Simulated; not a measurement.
# AlCu3: one candidate of a structure search

Where does this trial cell of AlCu3 go when cell and atoms are let free?

Computed with an electronic-structure code (DFT PBE, scalar-relativistic, plane waves, PAW, unless a step's input says otherwise).

## (1) Starting point

It takes space group Fm-3m (No. 225, cubic). Conventional cell: a = 6.602 Å, b = 6.602 Å, c = 6.602 Å, α = 90.00°, β = 90.00°, γ = 90.00°. Around Al (site symmetry m-3m) lie 8 Cu at 2.86 Å. Cu (site symmetry -43m) is surrounded by 4 Al at 2.86 Å and 4 Cu at 2.86 Å. Cu (site symmetry m-3m) has 8 Cu at 2.86 Å in its first shell of neighbours.

Structure file:

```
Al Cu
1.0
     0.00000    3.30087    3.30087
     3.30087    0.00000    3.30087
     3.30087    3.30087    0.00000
Al Cu
1 3
Direct
  0.00000 0.00000 0.00000
  0.25000 0.25000 0.25000
  0.75000 0.75000 0.75000
  0.50000 0.50000 0.50000
```

Recipe of the guess: species swapped into a database cell of SrEu3 (Fm-3m, No. 225), with Al on the Sr sites and Cu on the Eu sites. Lengths come from tabulated atomic sizes and are only a guess.

## (2) A first look at the guess

Contents of input.yaml:

```yaml
crystal:
  lattice:
    - [0.0, 3.30086518, 3.30086518]
    - [3.30086518, 0.0, 3.30086518]
    - [3.30086518, 3.30086518, 0.0]
  atoms:
    - { symbol: Al, position: [0.0, 0.0, 0.0] }
    - { symbol: Cu, position: [0.25, 0.25, 0.25] }
    - { symbol: Cu, position: [0.75, 0.75, 0.75] }
    - { symbol: Cu, position: [0.5, 0.5, 0.5] }
basis:
  ecutwfc: 420
kpoints:
  mp_grid: { grid: [4, 4, 4] }
hamiltonian:
  xc: pbe
scf:
  occupations: { method: gaussian, width: 0.1 }
  lower_state_search: "off"
output:
  forces: true
  stress: true
  eigenvalues: true
```

Command:

```bash
$ dft run input.yaml --threads 1 --pin off --max-ram 2560MiB --backend cpu --events-out ev --progress --plain --runs-dir out
```

Log, shortened:

```text
Warning: RAYON_NUM_THREADS=1 ignored (pool sized by the plan → 1); use --threads N
[...]
Pseudopotentials: kind: paw
Pseudopotential: Al, paw, valence charge 3, recommended cutoff 420 eV (normal), Al.paw
Pseudopotential: Cu, paw, valence charge 19, recommended cutoff 420 eV (normal), Cu.paw
Functional definition: PBE
[...]
Crystal: 4 atoms, lattice volume = 71.931 Å³
Basis set: ecut = 420 eV, 1411 PW (Γ), exchange–correlation on 64×64×64 points (8 copies of the dense FFT grid, shifted against one another)
Bands: 36, of which v1, the nominal top of the filled ones, is band 30 counted from 1 (29 counted from 0)
Symmetry: 48 space group operations
Space group: Fm-3m (ITA 225), of the structure as read, at distance tolerance 4.2e-5 Å
[...]
SCF converged after 6 iterations
Free energy (F): -20411.749130 eV
[...]
E sigma→0 (E₀):  -20411.740027 eV
Entropy (-TS):   -0.018206 eV (-4.552 meV/atom)
Fermi energy:    9.102365 eV
[...]
--- Forces (eV/Å), atoms counted from 1 ---
  atom   1  Al    -0.00000000     0.00000000     0.00000000
  atom   2  Cu     0.00000000    -0.00000000    -0.00000000
  atom   3  Cu    -0.00000000    -0.00000000    -0.00000000
  atom   4  Cu     0.00000000    -0.00000000    -0.00000000
[...]
--- Stress (GPa, compression-positive) ---
      -20.087496       0.000000       0.000000
       -0.000000     -20.087496      -0.000000
        0.000000       0.000000     -20.087496
  P = ⅓ Tr σ = -20.0875 GPa (-200.875 kbar)
--- Band table (eV; the first three rows and the last of 8) ---
[...]
```

It took 3 s on 1 thread of Intel Xeon at 2.50GHz (Skylake/Cascade Lake), shared host; peak memory 0.33 GiB.

The probe gives pressure -20.1 GPa, largest force 0.00 eV/Å, gap on this mesh none (metal). A cheap, loose relaxation comes first.

## (3) Coarse relaxation

Changes to input.yaml since step 2:

```diff
@@ -23 +23,6 @@
   eigenvalues: true
+relax:
+  adjacent_minimum: "off"
+  f_tol: 0.04
+  max_steps: 70
+  cell: { stress_tol: 0.4 }
```

Command:

```bash
$ dft run input.yaml --threads 1 --pin off --max-ram 2560MiB --backend cpu --events-out ev --progress --plain --runs-dir out
```

Log:

```text
Warning: RAYON_NUM_THREADS=1 ignored (pool sized by the plan → 1); use --threads N
Engine: dft, x86_64-unknown-linux-gnu
Pseudopotentials: kind: paw
Pseudopotential: Al, paw, valence charge 3, recommended cutoff 420 eV (normal), Al.paw
Pseudopotential: Cu, paw, valence charge 19, recommended cutoff 420 eV (normal), Cu.paw
Functional definition: PBE
  parameter kappa = 0.804
  parameter beta = 0.06672455060314922
  exchange = pbe_x(kappa = kappa, mu = beta*pi^2/3)
  correlation = pbe_c(beta = beta)
Crystal: 4 atoms, lattice volume = 71.931 Å³
Basis set: ecut = 420 eV, 1411 PW (Γ), exchange–correlation on 64×64×64 points (8 copies of the dense FFT grid, shifted against one another)
Bands: 36, of which v1, the nominal top of the filled ones, is band 30 counted from 1 (29 counted from 0)
Symmetry: 48 space group operations
Space group: Fm-3m (ITA 225), of the structure as read, at distance tolerance 4.2e-5 Å
k-points: 8 of 64
Non-local potential: Al, projectors of the file, l = 0: 2, l = 1: 2, l = 2: 1
Non-local potential: Cu, projectors of the file, l = 0: 3, l = 1: 2, l = 2: 3, l = 3: 1
PAW form: soft (Blöchl's): semilocal exchange-correlation on the pseudo side does not see the compensation charge
PAW one-centre angular grid: Al, 110 points (default); XC on 64 Gauss nodes
PAW one-centre angular grid: Cu, 590 points (default); XC on 64 Gauss nodes
Initial density: superposition of atomic densities (neutral atoms: chi_scale 0, normalization atom), corrected by the library's trained network
Initial wavefunctions: pseudopotential atomic-orbital guess
Functional: x = pbe(κ = 0.804, μ = 0.2195149727645171), c = pbe(β = 0.06672455060314922)
SCF iter   1: F=—  HF=-20411.749070 eV  |F-HF|=—  |Δ(HF+E_count)|=         —  Δρ=1.68e-3  dr2=1.24e-3  ethr=1.77e-3  ⟨swp⟩=5.4  Hψ=1026  notcnv=0  defer=1
preconditioner: auto → none  [insulator: Δε(μ)=0.311 eV  Ē_g=6.491 eV  σ=0.100 eV  W_gap=0.71  n_scr=14 (ndim 8)  ℏωp=26.3 eV  f_vac=0.000  D(μ)=3.64/eV (n_scr^D=26)  ε∞_Penn≈17.4]
SCF iter   2: F=—  HF=-20411.749162 eV  |F-HF|=—  |Δ(HF+E_count)|=   9.15e-5  Δρ=3.68e-4  dr2=3.19e-5  ethr=2.07e-6  ⟨swp⟩=2.0  Hψ=524  notcnv=0  defer=1
SCF iter   3: F=—  HF=-20411.749138 eV  |F-HF|=—  |Δ(HF+E_count)|=   2.37e-5  Δρ=2.39e-4  dr2=2.13e-5  ethr=5.31e-8  ⟨swp⟩=2.0  Hψ=503  notcnv=0  defer=1
SCF iter   4: F=—  HF=-20411.749130 eV  |F-HF|=—  |Δ(HF+E_count)|=   7.81e-6  Δρ=2.76e-5  dr2=3.40e-7  ethr=3.55e-8  ⟨swp⟩=2.0  Hψ=419  notcnv=0  defer=1
iter 5 did not close the SCF: its close was put off for the readings that it lacked (scf_convergence_deferred on its scf_iter line)
SCF iter   5: F=-20411.749130 eV  HF=-20411.749130 eV  |F-HF|=3.96e-9  |Δ(HF+E_count)|=   3.36e-8  Δρ=5.52e-6  dr2=9.92e-9  ethr=5.67e-10  ⟨swp⟩=2.1  Hψ=416  notcnv=0  defer=1
SCF iter   6: F=-20411.749130 eV  HF=-20411.749130 eV  |F-HF|=1.64e-10  |Δ(HF+E_count)|=   6.37e-9  Δρ=9.13e-7  dr2=3.98e-10  ethr=1.65e-11  ⟨swp⟩=4.8  Hψ=985  notcnv=0
SCF 1 converged in 6 iterations: F = -20411.749130 eV  dr2 = 3.98e-10
relax step   1: F+E_penalty+E_count = -20411.74913038 eV  Δ(F+E_penalty+E_count) = +0.000e0 eV  max|allowed force component| = 5.782e-18 eV/Å  Δτ_max = 0.0000 Å  P = -20.087 GPa  Ω = 71.931 Å³  (6 SCF iters, dr2 threshold 1.00e-7 eV, accepted)
Crystal: 4 atoms, lattice volume = 61.915 Å³
Basis set: ecut = 420 eV, 1243 PW (Γ), exchange–correlation on 64×64×64 points (8 copies of the dense FFT grid, shifted against one another)
Initial density: handed on by an earlier stage of this run
Initial wavefunctions: those handed on with the density
iter 1 solved again at ethr=1.86e-3 eV; its pass at ethr=3.10e-3 eV (dr2=1.11e0 eV) is discarded
SCF iter   1: F=—  HF=-20413.129796 eV  |F-HF|=—  |Δ(HF+E_count)|=         —  Δρ=5.02e-2  dr2=1.11e0  ethr=1.86e-3  ⟨swp⟩=1.0  Hψ=1370  notcnv=0
preconditioner: auto → none  [insulator: Δε(μ)=0.464 eV  Ē_g=6.996 eV  σ=0.100 eV  W_gap=0.71  n_scr=14 (ndim 8)  ℏωp=28.3 eV  f_vac=0.000  D(μ)=3.64/eV (n_scr^D=26)  ε∞_Penn≈17.4]
SCF iter   2: F=—  HF=-20412.949174 eV  |F-HF|=—  |Δ(HF+E_count)|=   1.81e-1  Δρ=4.52e-3  dr2=2.06e-2  ethr=1.86e-3  ⟨swp⟩=2.0  Hψ=450  notcnv=0
SCF iter   3: F=—  HF=-20412.938454 eV  |F-HF|=—  |Δ(HF+E_count)|=   1.07e-2  Δρ=3.78e-3  dr2=7.80e-3  ethr=3.43e-5  ⟨swp⟩=2.0  Hψ=517  notcnv=0  defer=1
SCF iter   4: F=—  HF=-20412.937120 eV  |F-HF|=—  |Δ(HF+E_count)|=   1.33e-3  Δρ=3.71e-4  dr2=3.71e-5  ethr=1.30e-5  ⟨swp⟩=2.2  Hψ=350  notcnv=0  defer=1
SCF iter   5: F=—  HF=-20412.937159 eV  |F-HF|=—  |Δ(HF+E_count)|=   3.83e-5  Δρ=1.60e-4  dr2=8.06e-6  ethr=6.18e-8  ⟨swp⟩=2.0  Hψ=416  notcnv=0  defer=1
SCF iter   6: F=—  HF=-20412.937159 eV  |F-HF|=—  |Δ(HF+E_count)|=   1.18e-7  Δρ=4.11e-5  dr2=6.76e-7  ethr=1.34e-8  ⟨swp⟩=2.0  Hψ=441  notcnv=0  defer=1
SCF iter   7: F=-20412.937159 eV  HF=-20412.937159 eV  |F-HF|=2.98e-10  |Δ(HF+E_count)|=   1.12e-7  Δρ=2.05e-6  dr2=1.11e-9  ethr=6.67e-10  ⟨swp⟩=7.5  Hψ=1156  notcnv=0
SCF 2 converged in 7 iterations: F = -20412.937159 eV  dr2 = 1.11e-9
relax step   2: F+E_penalty+E_count = -20412.93715873 eV  Δ(F+E_penalty+E_count) = -1.188e0 eV  max|allowed force component| = 2.024e-17 eV/Å  Δτ_max = 0.0000 Å  P = -16.866 GPa  Ω = 61.915 Å³  energy of the carried Pulay correction = +4.072e-3 eV  (7 SCF iters, dr2 threshold 4.00e-7 eV, accepted)
Crystal: 4 atoms, lattice volume = 52.876 Å³
Basis set: ecut = 420 eV, 1037 PW (Γ), exchange–correlation on 64×64×64 points (8 copies of the dense FFT grid, shifted against one another)
iter 1 solved again at ethr=2.10e-3 eV; its pass at ethr=3.10e-3 eV (dr2=1.26e0 eV) is discarded
SCF iter   1: F=—  HF=-20413.874395 eV  |F-HF|=—  |Δ(HF+E_count)|=         —  Δρ=5.79e-2  dr2=1.26e0  ethr=2.10e-3  ⟨swp⟩=1.0  Hψ=1351  notcnv=0
preconditioner: auto → none  [insulator: Δε(μ)=0.538 eV  Ē_g=7.973 eV  σ=0.100 eV  W_gap=0.71  n_scr=14 (ndim 8)  ℏωp=30.6 eV  f_vac=0.000  D(μ)=3.67/eV (n_scr^D=50)  ε∞_Penn≈15.8]
SCF iter   2: F=—  HF=-20413.656032 eV  |F-HF|=—  |Δ(HF+E_count)|=   2.18e-1  Δρ=5.31e-3  dr2=2.12e-2  ethr=2.10e-3  ⟨swp⟩=2.0  Hψ=452  notcnv=0
SCF iter   3: F=—  HF=-20413.642042 eV  |F-HF|=—  |Δ(HF+E_count)|=   1.40e-2  Δρ=4.33e-3  dr2=8.87e-3  ethr=3.53e-5  ⟨swp⟩=2.1  Hψ=529  notcnv=0  defer=4
SCF iter   4: F=—  HF=-20413.640334 eV  |F-HF|=—  |Δ(HF+E_count)|=   1.71e-3  Δρ=4.68e-4  dr2=4.32e-5  ethr=1.48e-5  ⟨swp⟩=2.2  Hψ=358  notcnv=0  defer=4
SCF iter   5: F=—  HF=-20413.640411 eV  |F-HF|=—  |Δ(HF+E_count)|=   7.73e-5  Δρ=1.41e-4  dr2=7.34e-6  ethr=7.21e-8  ⟨swp⟩=2.0  Hψ=429  notcnv=0  defer=4
SCF iter   6: F=—  HF=-20413.640410 eV  |F-HF|=—  |Δ(HF+E_count)|=   9.82e-7  Δρ=4.35e-5  dr2=5.93e-7  ethr=1.22e-8  ⟨swp⟩=2.0  Hψ=382  notcnv=0  defer=4
SCF iter   7: F=-20413.640410 eV  HF=-20413.640410 eV  |F-HF|=2.12e-8  |Δ(HF+E_count)|=   1.55e-7  Δρ=9.46e-6  dr2=2.86e-8  ethr=6.67e-10  ⟨swp⟩=7.5  Hψ=1175  notcnv=0
SCF 3 converged in 7 iterations: F = -20413.640410 eV  dr2 = 2.86e-8
relax step   3: F+E_penalty+E_count = -20413.64041004 eV  Δ(F+E_penalty+E_count) = -7.033e-1 eV  max|allowed force component| = 6.245e-17 eV/Å  Δτ_max = 0.0000 Å  P = -5.960 GPa  Ω = 52.876 Å³  energy of the carried Pulay correction = +8.311e-3 eV  (7 SCF iters, dr2 threshold 4.00e-7 eV, accepted)
Crystal: 4 atoms, lattice volume = 49.819 Å³
Basis set: ecut = 420 eV, 941 PW (Γ), exchange–correlation on 64×64×64 points (8 copies of the dense FFT grid, shifted against one another)
iter 1 solved again at ethr=3.17e-4 eV; its pass at ethr=3.10e-3 eV (dr2=1.90e-1 eV) is discarded
SCF iter   1: F=—  HF=-20413.728759 eV  |F-HF|=—  |Δ(HF+E_count)|=         —  Δρ=2.31e-2  dr2=1.91e-1  ethr=3.17e-4  ⟨swp⟩=1.0  Hψ=1281  notcnv=0
preconditioner: auto → none  [insulator: Δε(μ)=0.556 eV  Ē_g=8.602 eV  σ=0.100 eV  W_gap=0.71  n_scr=14 (ndim 8)  ℏωp=31.6 eV  f_vac=0.000  D(μ)=3.64/eV (n_scr^D=50)  ε∞_Penn≈14.5]
SCF iter   2: F=—  HF=-20413.693810 eV  |F-HF|=—  |Δ(HF+E_count)|=   3.49e-2  Δρ=2.33e-3  dr2=2.32e-3  ethr=3.17e-4  ⟨swp⟩=2.0  Hψ=453  notcnv=0
SCF iter   3: F=—  HF=-20413.691346 eV  |F-HF|=—  |Δ(HF+E_count)|=   2.46e-3  Δρ=1.75e-3  dr2=1.40e-3  ethr=3.87e-6  ⟨swp⟩=2.0  Hψ=578  notcnv=0
SCF iter   4: F=—  HF=-20413.691056 eV  |F-HF|=—  |Δ(HF+E_count)|=   2.90e-4  Δρ=2.25e-4  dr2=6.71e-6  ethr=2.33e-6  ⟨swp⟩=2.2  Hψ=385  notcnv=0
SCF iter   5: F=—  HF=-20413.691083 eV  |F-HF|=—  |Δ(HF+E_count)|=   2.72e-5  Δρ=6.57e-5  dr2=1.44e-6  ethr=1.12e-8  ⟨swp⟩=2.0  Hψ=517  notcnv=0
SCF iter   6: F=-20413.691083 eV  HF=-20413.691083 eV  |F-HF|=3.07e-7  |Δ(HF+E_count)|=   2.88e-7  Δρ=2.62e-5  dr2=1.91e-7  ethr=6.67e-10  ⟨swp⟩=6.5  Hψ=1186  notcnv=0
SCF 4 converged in 6 iterations: F = -20413.691083 eV  dr2 = 1.91e-7
relax step   4: F+E_penalty+E_count = -20413.69108252 eV  Δ(F+E_penalty+E_count) = -5.067e-2 eV  max|allowed force component| = 6.939e-17 eV/Å  Δτ_max = 0.0000 Å  P = +1.230 GPa  Ω = 49.819 Å³  energy of the carried Pulay correction = +9.887e-3 eV  (6 SCF iters, dr2 threshold 4.00e-7 eV, accepted)
Crystal: 4 atoms, lattice volume = 50.272 Å³
iter 1 solved again at ethr=8.42e-6 eV; its pass at ethr=3.10e-3 eV (dr2=5.05e-3 eV) is discarded
SCF iter   1: F=—  HF=-20413.693499 eV  |F-HF|=—  |Δ(HF+E_count)|=         —  Δρ=3.53e-3  dr2=4.56e-3  ethr=8.42e-6  ⟨swp⟩=2.2  Hψ=1130  notcnv=0
preconditioner: auto → none  [insulator: Δε(μ)=0.541 eV  Ē_g=8.709 eV  σ=0.100 eV  W_gap=0.71  n_scr=14 (ndim 8)  ℏωp=31.4 eV  f_vac=0.000  D(μ)=3.64/eV (n_scr^D=50)  ε∞_Penn≈14.0]
SCF iter   2: F=—  HF=-20413.692638 eV  |F-HF|=—  |Δ(HF+E_count)|=   8.61e-4  Δρ=4.04e-4  dr2=5.10e-5  ethr=7.61e-6  ⟨swp⟩=2.1  Hψ=383  notcnv=0
SCF iter   3: F=—  HF=-20413.692574 eV  |F-HF|=—  |Δ(HF+E_count)|=   6.41e-5  Δρ=2.72e-4  dr2=3.45e-5  ethr=8.50e-8  ⟨swp⟩=2.0  Hψ=525  notcnv=0
SCF iter   4: F=—  HF=-20413.692567 eV  |F-HF|=—  |Δ(HF+E_count)|=   7.06e-6  Δρ=4.14e-5  dr2=2.06e-7  ethr=5.75e-8  ⟨swp⟩=2.1  Hψ=374  notcnv=0
iter 5 did not close the SCF: its close was put off for the readings that it lacked (scf_convergence_deferred on its scf_iter line)
SCF iter   5: F=-20413.692567 eV  HF=-20413.692567 eV  |F-HF|=6.03e-8  |Δ(HF+E_count)|=   4.67e-7  Δρ=1.06e-5  dr2=3.35e-8  ethr=3.43e-10  ⟨swp⟩=2.0  Hψ=525  notcnv=0
SCF iter   6: F=-20413.692567 eV  HF=-20413.692567 eV  |F-HF|=8.98e-9  |Δ(HF+E_count)|=   9.68e-9  Δρ=4.60e-6  dr2=5.64e-9  ethr=5.59e-11  ⟨swp⟩=2.0  Hψ=849  notcnv=0
SCF 5 converged in 6 iterations: F = -20413.692567 eV  dr2 = 5.64e-9
relax step   5: F+E_penalty+E_count = -20413.69256741 eV  Δ(F+E_penalty+E_count) = -1.485e-3 eV  max|allowed force component| = 5.898e-17 eV/Å  Δτ_max = 0.0000 Å  P = +0.001 GPa  Ω = 50.272 Å³  energy of the carried Pulay correction = +9.649e-3 eV  (6 SCF iters, dr2 threshold 4.00e-7 eV, accepted)
Basis set: ecut = 420 eV, 941 PW (Γ), exchange–correlation on 60×60×60 points (8 copies of the dense FFT grid, shifted against one another)
Initial wavefunctions: pseudopotential atomic-orbital guess (no wavefunctions were taken with the density)
iter 1 solved again at ethr=6.11e-8 eV; its pass at ethr=3.10e-3 eV (dr2=3.67e-5 eV) is discarded
SCF iter   1: F=—  HF=-20413.682926 eV  |F-HF|=—  |Δ(HF+E_count)|=         —  Δρ=6.29e-4  dr2=4.93e-5  ethr=6.11e-8  ⟨swp⟩=3.0  Hψ=1711  notcnv=0
preconditioner: auto → none  [insulator: Δε(μ)=0.543 eV  Ē_g=8.685 eV  σ=0.100 eV  W_gap=0.71  n_scr=14 (ndim 8)  ℏωp=31.4 eV  f_vac=0.000  D(μ)=3.64/eV (n_scr^D=50)  ε∞_Penn≈14.1]
SCF iter   2: F=—  HF=-20413.682955 eV  |F-HF|=—  |Δ(HF+E_count)|=   2.96e-5  Δρ=5.47e-4  dr2=6.73e-5  ethr=6.11e-8  ⟨swp⟩=2.0  Hψ=525  notcnv=0
SCF iter   3: F=—  HF=-20413.682989 eV  |F-HF|=—  |Δ(HF+E_count)|=   3.42e-5  Δρ=3.01e-4  dr2=2.41e-5  ethr=6.11e-8  ⟨swp⟩=2.0  Hψ=429  notcnv=0
SCF iter   4: F=—  HF=-20413.683013 eV  |F-HF|=—  |Δ(HF+E_count)|=   2.38e-5  Δρ=2.61e-5  dr2=1.12e-7  ethr=4.02e-8  ⟨swp⟩=2.1  Hψ=430  notcnv=0
SCF iter   5: F=—  HF=-20413.682977 eV  |F-HF|=—  |Δ(HF+E_count)|=   3.66e-5  Δρ=2.04e-6  dr2=6.59e-10  ethr=1.86e-10  ⟨swp⟩=2.4  Hψ=494  notcnv=0
SCF iter   6: F=-20413.682977 eV  HF=-20413.682977 eV  |F-HF|=9.09e-10  |Δ(HF+E_count)|=  9.46e-11  Δρ=1.41e-6  dr2=5.95e-10  ethr=1.10e-12  ⟨swp⟩=2.1  Hψ=1032  notcnv=0
SCF 6 converged in 6 iterations: F = -20413.682977 eV  dr2 = 5.95e-10
relax step   6: F+E_penalty+E_count = -20413.68297652 eV  Δ(F+E_penalty+E_count) = +9.591e-3 eV  max|allowed force component| = 6.245e-17 eV/Å  Δτ_max = 0.0000 Å  P = -0.033 GPa  Ω = 50.272 Å³  stress off target by 3.31e-2 GPa  SCF on the basis re-selected at this cell (its energy is not comparable with the rows above)  (6 SCF iters)
basis re-selected at this cell: Δ(F+E_penalty+E_count) = +9.591e-3 eV, ΔP = -0.034 GPa vs the last step (what re-selecting the basis moved, of the pressure what is left beyond the Pulay correction that the steps carried, after the strain that the cell walked since its last selection, with what the two solves' SCF thresholds leave and, on support functions, any second-order correction that the steps lacked; it is no measure of the basis error at this ecutwfc). The dense FFT grid was sized anew with the basis: this SCF ran on 30×30×30 points, the steps before it on 32×32×32, so part of this shift can come from that change (see relax.cell in the input reference). This SCF's stress stands 3.31e-2 GPa from its target on what of the cell is left free (relax.cell.stress_tol is 4.00e-1 GPa) and its largest allowed force component is 6.25e-17 eV/Å (relax.f_tol is 4.00e-2 eV/Å): within both
SCF converged after 6 iterations
Free energy (F): -20413.682977 eV
Harris-Foulkes:  -20413.682977 eV  (|F-HF|=9.09e-10)
Internal energy: -20413.664774 eV  (E = F + TS)
E sigma→0 (E₀):  -20413.673875 eV
Entropy (-TS):   -0.018202 eV (-4.551 meV/atom)
Fermi energy:    14.451026 eV
--- Per-component energies (eV) ---
  E_band       = -1192.912591
  E_kinetic    = 923.401990
  E_local      = -14100.642211  (includes V_loc(G=0)·N_el)
  E_nonlocal   = 1177.444706
  E_hartree    = 6270.313727
  E_xc         = -309.380916
  E_vxc        = -376.998562  (∫ρ·V_xc dr)
  E_paw        = -5454.585381  (= ΣΔE_a)
  E_vpaw       = -1356.746685  (= ΣTr[D̂ρ^β])
  E_aug_tail   = 0.000871  (compensation charges beyond the density's cutoff)
  E_ewald      = -8920.217560
  E_smearing   = -0.018202  (= −TS)
  E_closure    = 0.000000  (closes the sum)
  Σ components = -20413.682977   (vs F -20413.682977, Δ=0.00e0)
--- Forces (eV/Å), atoms counted from 1 ---
  atom   1  Al    -0.00000000     0.00000000    -0.00000000
  atom   2  Cu    -0.00000000    -0.00000000    -0.00000000
  atom   3  Cu     0.00000000     0.00000000     0.00000000
  atom   4  Cu     0.00000000    -0.00000000    -0.00000000
  max |Σ_I F_I| component: 9.25e-18 eV/Å
--- Stress (GPa, compression-positive) ---
       -0.033059       0.000000       0.000000
        0.000000      -0.033059       0.000000
        0.000000       0.000000      -0.033059
  P = ⅓ Tr σ = -0.0331 GPa (-0.331 kbar)
--- Band table (eV; the first three rows and the last of 8) ---
  k-point 0: bands = ["-98.4525", "-98.4507", "-98.1504", "-55.8243", "-55.8243", "-55.8243", "-55.8173", "-55.8173", "-55.8173", "-55.5193", "-55.5193", "-55.5193", "4.2943", "10.1506", "10.1506", "10.2145", "10.2145", "10.2145", "11.0152", "11.0152", "11.0152", "11.9733", "11.9733", "11.9733", "12.1365", "12.1365", "12.2516", "12.2516", "18.3143", "18.3143", "18.3143", "18.6194", "18.6194", "18.6194", "19.3748", "20.8137"]
  k-point 1: bands = ["-98.4522", "-98.4509", "-98.1505", "-55.8243", "-55.8236", "-55.8236", "-55.8183", "-55.8183", "-55.8171", "-55.5197", "-55.5190", "-55.5190", "5.1242", "9.7943", "10.1312", "10.1312", "10.5462", "10.5462", "10.8381", "10.9662", "10.9662", "11.5746", "11.6629", "11.6629", "12.1860", "12.1860", "12.2677", "12.2677", "14.1247", "17.1989", "17.1989", "18.3368", "18.8579", "18.8579", "20.2681", "21.6262"]
  k-point 2: bands = ["-98.4516", "-98.4515", "-98.1505", "-55.8223", "-55.8223", "-55.8212", "-55.8200", "-55.8199", "-55.8199", "-55.5201", "-55.5187", "-55.5187", "7.1905", "7.6750", "10.2624", "10.2624", "10.6921", "10.7424", "10.7424", "10.9903", "10.9903", "11.3514", "11.3514", "11.4121", "12.1452", "12.1452", "12.2943", "12.2943", "12.5601", "17.2706", "17.2706", "17.4325", "17.4325", "18.0146", "19.9111", "24.8011"]
  k-point 7: bands = ["-98.4515", "-98.4515", "-98.1506", "-55.8287", "-55.8256", "-55.8215", "-55.8215", "-55.8143", "-55.8143", "-55.5197", "-55.5197", "-55.5181", "8.2274", "9.1071", "9.1071", "9.6112", "10.8478", "10.8938", "10.9286", "10.9286", "11.1650", "11.1650", "11.5587", "11.7014", "12.1872", "12.1872", "12.3369", "12.3606", "12.5111", "12.7100", "12.7100", "20.0357", "20.0357", "20.0724", "20.1321", "25.5369"]
--- Relaxed structure (5 steps of the walk, 5 accepted, 1 SCFs on fresh bases) ---
  F+E_penalty+E_count = -20413.68297652 eV   max|allowed force component| = 6.245e-17 eV/Å   (the final SCF, on the basis selected at the relaxed cell)
  cell:  # Å, volume = 50.2717 Å³
    - [7.643047973640975e-35, 2.9293051839909507, 2.9293051839909507]
    - [2.9293051839909507, -8.78951574917465e-34, 2.9293051839909507]
    - [2.9293051839909507, 2.9293051839909507, 6.496599341941878e-34]
  atoms:
    - { symbol: Al, position: [3.6949754848732834e-34, -4.421264325715013e-34, -8.253368613697013e-35] }
    - { symbol: Cu, position: [0.25, 0.25, 0.25] }
    - { symbol: Cu, position: [0.7499999999999999, 0.7499999999999999, 0.7499999999999999] }
    - { symbol: Cu, position: [0.5, 0.5, 0.5] }
```

Run time: 18 s. Hardware: 1 thread of Intel Xeon at 2.50GHz (Skylake/Cascade Lake), shared host; peak memory 0.36 GiB.

Relaxation path:

| step | energy from step 1 (eV/cell) | largest force component (eV/Å) | pressure (GPa) | volume (Å³) |
| --- | --- | --- | --- | --- |
| 1 | 0.0000 | 0.0000 | -20.09 | 71.93 |
| 2 | -1.1880 | 0.0000 | -16.87 | 61.92 |
| 3 | -1.8913 | 0.0000 | -5.96 | 52.88 |
| 4 | -1.9420 | 0.0000 | 1.23 | 49.82 |
| 5 | -1.9434 | 0.0000 | 0.00 | 50.27 |
| 6 | -1.9338 | 0.0000 | -0.03 | 50.27 |

Step 1 is the start. Step 6 repeats the geometry before it on a plane-wave basis chosen anew for that cell, so its energy need not be comparable with the rows above.

Lengths and angles in the start's conventional setting:

|  | before | after | change |
| --- | --- | --- | --- |
| a (Å) | 6.602 | 5.859 | -11.3 % |
| b (Å) | 6.602 | 5.859 | -11.3 % |
| c (Å) | 6.602 | 5.859 | -11.3 % |
| volume (Å³/atom) | 17.98 | 12.57 | -30.1 % |
| shortest distance (Å) | 2.859 | 2.537 | -11.3 % |
| space group (0.01 Å) | Fm-3m | Fm-3m | same |

Forces and stress were held to the start's 48 operations: a distortion of lower symmetry was not tested.

(Continued in part 2 of 2.)
